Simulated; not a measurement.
# GaN: a listed cell, distorted in several ways, part 2 of 2

How do energy, forces, pressure and gap of GaN change under further strains and shifts, distortions that keep the symmetry, other functionals? Each case is one self-consistent run.

DFT PBE, scalar-relativistic, plane waves, PAW.

## 6. A distortion that keeps the symmetry

The COD entry's cell or inner coordinates are ideal or old and differ from later refinements, so a difference from it is no clean test against experiment.

What differs from the listed cell: strain xx, yy, zz, yz, xz, xy = +3.2, +3.2, -2.8, +0.0, +0.0, +0.0 %; atoms moved by 0.10 Å root mean square, at most 0.10 Å.

Input file input.yaml:

```yaml
crystal:
  lattice:
    - [3.2806784498, 0.0, 0.0]
    - [-1.6403392249, 2.8411508791, 0.0]
    - [0.0, 0.0, 5.01959556]
  atoms:
    - { symbol: Ga, position: [0.3333333333, 0.6666666667, 0.0193573364] }
    - { symbol: Ga, position: [0.6666666667, 0.3333333333, 0.5193573364] }
    - { symbol: "N", position: [0.3333333333, 0.6666666667, 0.3556426636] }
    - { symbol: "N", position: [0.6666666667, 0.3333333333, 0.8556426636] }
basis:
  ecutwfc: 420
kpoints:
  mp_grid: { grid: [12, 12, 6] }
hamiltonian:
  xc: pbe
scf:
  occupations: { method: gaussian, width: 0.02 }
output:
  forces: true
  stress: true
  eigenvalues: true
```

Command:

```
> dft run input.yaml --threads 1 --pin off --max-ram 1331MiB --backend cpu --events-out ev --progress --plain --runs-dir out
```

Standard output (excerpt; [...] marks lines left out):

```text
Warning: RAYON_NUM_THREADS=1 ignored (pool sized by the plan → 1); use --threads N
[...]
Pseudopotentials: kind: paw
Pseudopotential: Ga, paw, valence charge 13, recommended cutoff 420 eV (normal), Ga.paw
Pseudopotential: N, paw, valence charge 5, recommended cutoff 420 eV (normal), N.paw
Functional definition: PBE
[...]
Crystal: 4 atoms, lattice volume = 46.787 Å³
Basis set: ecut = 420 eV, 929 PW (Γ), exchange–correlation on 48×48×72 points (8 copies of the dense FFT grid, shifted against one another)
Bands: 22, of which v1, the nominal top of the filled ones, is band 18 counted from 1 (17 counted from 0)
Symmetry: 12 space group operations
Space group: P63mc (ITA 186), of the structure as read, at distance tolerance 3.6e-5 Å
k-points: 76 of 864 (time reversal used)
[...]
SCF iter   1: F=—  HF=-8334.474025 eV  |F-HF|=—  |Δ(HF+E_count)|=         —  Δρ=1.52e-3  dr2=3.07e-4  ethr=1.77e-3  ⟨swp⟩=5.8  Hψ=7207  notcnv=0
[...]
SCF iter   6: F=-8334.475183 eV  HF=-8334.475183 eV  |F-HF|=3.01e-8  |Δ(HF+E_count)|=   7.26e-7  Δρ=1.18e-5  dr2=5.45e-8  ethr=2.78e-10  ⟨swp⟩=5.0  Hψ=7285  notcnv=0
[...]
SCF converged after 6 iterations
Free energy (F): -8334.475183 eV
[...]
E sigma→0 (E₀):  -8334.475183 eV
Fermi energy:    10.261041 eV
[...]
--- Forces (eV/Å), atoms counted from 1 ---
  atom   1  Ga    -0.00000000    -0.00000000    -6.07308051
  atom   2  Ga     0.00000000    -0.00000000    -6.07308051
  atom   3  N      0.00000000     0.00000000     6.07313959
  atom   4  N      0.00000000     0.00000000     6.07313959
[...]
--- Stress (GPa, compression-positive) ---
      -10.272525       0.000000      -0.000000
        0.000000     -10.272525       0.000000
       -0.000000       0.000000      62.833753
  P = ⅓ Tr σ = 14.0962 GPa (140.962 kbar)
--- Band table (eV; the first three rows and the last of 76) ---
[... band rows left out ...]
[...]
```

It took 13 s on 1 thread of an x86-64 CPU, shared host; peak memory 0.39 GiB.

## 7. Another functional, on a distorted cell: PBEsol

Against the listed cell: strain xx, yy, zz, yz, xz, xy = -0.5, -0.5, -2.0, +0.0, +0.0, +0.0 %; atoms moved by 0.25 Å root mean square, at most 0.25 Å.

Input file input.yaml:

```yaml
crystal:
  lattice:
    - [3.1635590623, 0.0, 0.0]
    - [-1.5817795312, 2.7397225143, 0.0]
    - [0.0, 0.0, 5.06180178]
  atoms:
    - { symbol: Ga, position: [0.3333333333, 0.6666666667, -0.0483933411] }
    - { symbol: Ga, position: [0.6666666667, 0.3333333333, 0.4516066589] }
    - { symbol: "N", position: [0.3333333333, 0.6666666667, 0.4233933411] }
    - { symbol: "N", position: [0.6666666667, 0.3333333333, 0.9233933411] }
basis:
  ecutwfc: 420
kpoints:
  mp_grid: { grid: [12, 12, 6] }
hamiltonian:
  xc: pbesol
scf:
  occupations: { method: gaussian, width: 0.02 }
output:
  forces: true
  stress: true
  eigenvalues: true
```

Command:

```
> dft run input.yaml --threads 1 --pin off --max-ram 1331MiB --backend cpu --events-out ev --progress --plain --runs-dir out
```

Standard output (excerpt; [...] marks lines left out):

```text
Warning: RAYON_NUM_THREADS=1 ignored (pool sized by the plan → 1); use --threads N
[...]
[... 3 set-up lines as earlier in the session ...]
Functional definition: PBEsol
[...]
Crystal: 4 atoms, lattice volume = 43.872 Å³
Basis set: ecut = 420 eV, 845 PW (Γ), exchange–correlation on 48×48×72 points (8 copies of the dense FFT grid, shifted against one another)
Bands: 22, of which v1, the nominal top of the filled ones, is band 18 counted from 1 (17 counted from 0)
[... 1 set-up line as earlier in the session ...]
Space group: P63mc (ITA 186), of the structure as read, at distance tolerance 3.5e-5 Å
k-points: 76 of 864 (time reversal used)
[...]
SCF iter   1: F=—  HF=-8244.636621 eV  |F-HF|=—  |Δ(HF+E_count)|=         —  Δρ=1.00e-2  dr2=4.07e-2  ethr=1.77e-3  ⟨swp⟩=5.6  Hψ=7167  notcnv=0
[...]
SCF iter   6: F=-8244.625660 eV  HF=-8244.625660 eV  |F-HF|=1.33e-8  |Δ(HF+E_count)|=   6.67e-7  Δρ=1.26e-5  dr2=6.52e-8  ethr=2.78e-10  ⟨swp⟩=3.2  Hψ=7453  notcnv=0
[...]
SCF converged after 6 iterations
Free energy (F): -8244.625660 eV
[...]
E sigma→0 (E₀):  -8244.625660 eV
Fermi energy:    11.490434 eV
[...]
--- Forces (eV/Å), atoms counted from 1 ---
  atom   1  Ga    -0.00000000     0.00000000     0.82621912
  atom   2  Ga     0.00000000    -0.00000000     0.82621912
  atom   3  N      0.00000000     0.00000000    -0.82625311
  atom   4  N     -0.00000000     0.00000000    -0.82625311
[...]
--- Stress (GPa, compression-positive) ---
       22.437997      -0.000000      -0.000000
       -0.000000      22.437997       0.000000
        0.000000       0.000000       0.571216
  P = ⅓ Tr σ = 15.1491 GPa (151.491 kbar)
--- Band table (eV; the first three rows and the last of 76) ---
[... band rows left out ...]
[...]
```

Run time: 12 s. Hardware: 1 thread of an x86-64 CPU, shared host; peak memory 0.39 GiB.

## 8. A change within a subgroup

What differs from the listed cell: strain xx, yy, zz, yz, xz, xy = -1.8, -0.8, +0.2, +0.0, +0.0, +0.0 %; atoms moved by 0.25 Å root mean square, at most 0.27 Å.

Input file input.yaml:

```yaml
crystal:
  lattice:
    - [3.1237772665, 0.0006359999, 0.0]
    - [-1.5613378412, 2.7327123903, 0.0]
    - [0.0, 0.0, 5.17757184]
  atoms:
    - { symbol: Ga, position: [0.2702054931, 0.5966698389, 0.0172953867] }
    - { symbol: Ga, position: [0.7297945069, 0.4033301611, 0.5172953867] }
    - { symbol: "N", position: [0.3638797781, 0.7568828876, 0.3577046133] }
    - { symbol: "N", position: [0.6361202219, 0.2431171124, 0.8577046133] }
basis:
  ecutwfc: 420
kpoints:
  mp_grid: { grid: [12, 12, 6] }
hamiltonian:
  xc: pbe
scf:
  occupations: { method: gaussian, width: 0.02 }
output:
  forces: true
  stress: true
  eigenvalues: true
```

Command:

```
> dft run input.yaml --threads 1 --pin off --max-ram 1331MiB --backend cpu --events-out ev --progress --plain --runs-dir out
```

Standard output (excerpt; [...] marks lines left out):

```text
Warning: RAYON_NUM_THREADS=1 ignored (pool sized by the plan → 1); use --threads N
[...]
[... 4 set-up lines as earlier in the session ...]
[...]
Crystal: 4 atoms, lattice volume = 44.203 Å³
Basis set: ecut = 420 eV, 877 PW (Γ), exchange–correlation on 48×48×72 points (8 copies of the dense FFT grid, shifted against one another)
Bands: 22, of which v1, the nominal top of the filled ones, is band 18 counted from 1 (17 counted from 0)
[... 1 set-up line as earlier in the session ...]
Space group: P21 (ITA 4), of the structure as read, at distance tolerance 3.5e-5 Å
k-points: 296 of 864 (time reversal used)
[...]
SCF iter   1: F=—  HF=-8334.970143 eV  |F-HF|=—  |Δ(HF+E_count)|=         —  Δρ=1.58e-3  dr2=5.32e-4  ethr=1.77e-3  ⟨swp⟩=5.4  Hψ=27407  notcnv=0
[...]
SCF iter   6: F=-8334.970959 eV  HF=-8334.970959 eV  |F-HF|=6.16e-9  |Δ(HF+E_count)|=   2.32e-7  Δρ=4.68e-6  dr2=7.14e-9  ethr=2.78e-10  ⟨swp⟩=5.0  Hψ=27877  notcnv=0
[...]
SCF converged after 6 iterations
Free energy (F): -8334.970959 eV
[...]
E sigma→0 (E₀):  -8334.970959 eV
Fermi energy:    11.220699 eV
[...]
--- Forces (eV/Å), atoms counted from 1 ---
  atom   1  Ga     1.01391822    -0.14416077    -2.18382594
  atom   2  Ga    -1.01391822     0.14416077    -2.18382594
  atom   3  N      0.89236374    -0.66378718     2.18383685
  atom   4  N     -0.89236374     0.66378718     2.18383685
[...]
--- Stress (GPa, compression-positive) ---
        5.442730       4.824187       0.000000
        4.824187       8.565543       0.000000
        0.000000       0.000000      25.582861
  P = ⅓ Tr σ = 13.1970 GPa (131.970 kbar)
--- Band table (eV; the first three rows and the last of 296) ---
[... band rows left out ...]
[...]
```

Run time: 49 s. Hardware: 1 thread of an x86-64 CPU, shared host; peak memory 0.56 GiB.

## 9. All points side by side

The summary covers parts 1 to 2.

```
step                                             case  energy (meV/atom)  pressure (GPa)  largest force (eV/Å)  gap on the mesh (eV)
   2                       a change within a subgroup               +0.0            -4.9                  3.90                  0.82
   3             a distortion that keeps the symmetry             -284.2            -5.9                  0.25                  1.37
   4                   a distortion of lower symmetry             +204.7            46.3                  5.55                  1.83
   5                   a distortion of lower symmetry              -68.1            -2.9                  2.47                  0.97
   6             a distortion that keeps the symmetry              +39.7            14.1                  6.07                  1.68
   7  another functional, on a distorted cell: PBEsol                n/a            15.1                  0.83                  2.03
   8                       a change within a subgroup              -84.2            13.2                  2.45                  1.70
```

Energies are counted from step 2, with the smearing taken to zero. Other atoms or functionals have another zero of energy (n/a). 

**Reading.** Among the distorted cells of the listed formula and level the largest force, 6.07 eV/Å, comes in step 6, shared by 4 atoms. Among the distorted cells of the listed formula and level the gap runs from 0.82 eV to 1.83 eV.

The gaps are Kohn-Sham values of a semilocal functional, not quasiparticle or optical gaps. Such gaps usually fall short of the measured ones.
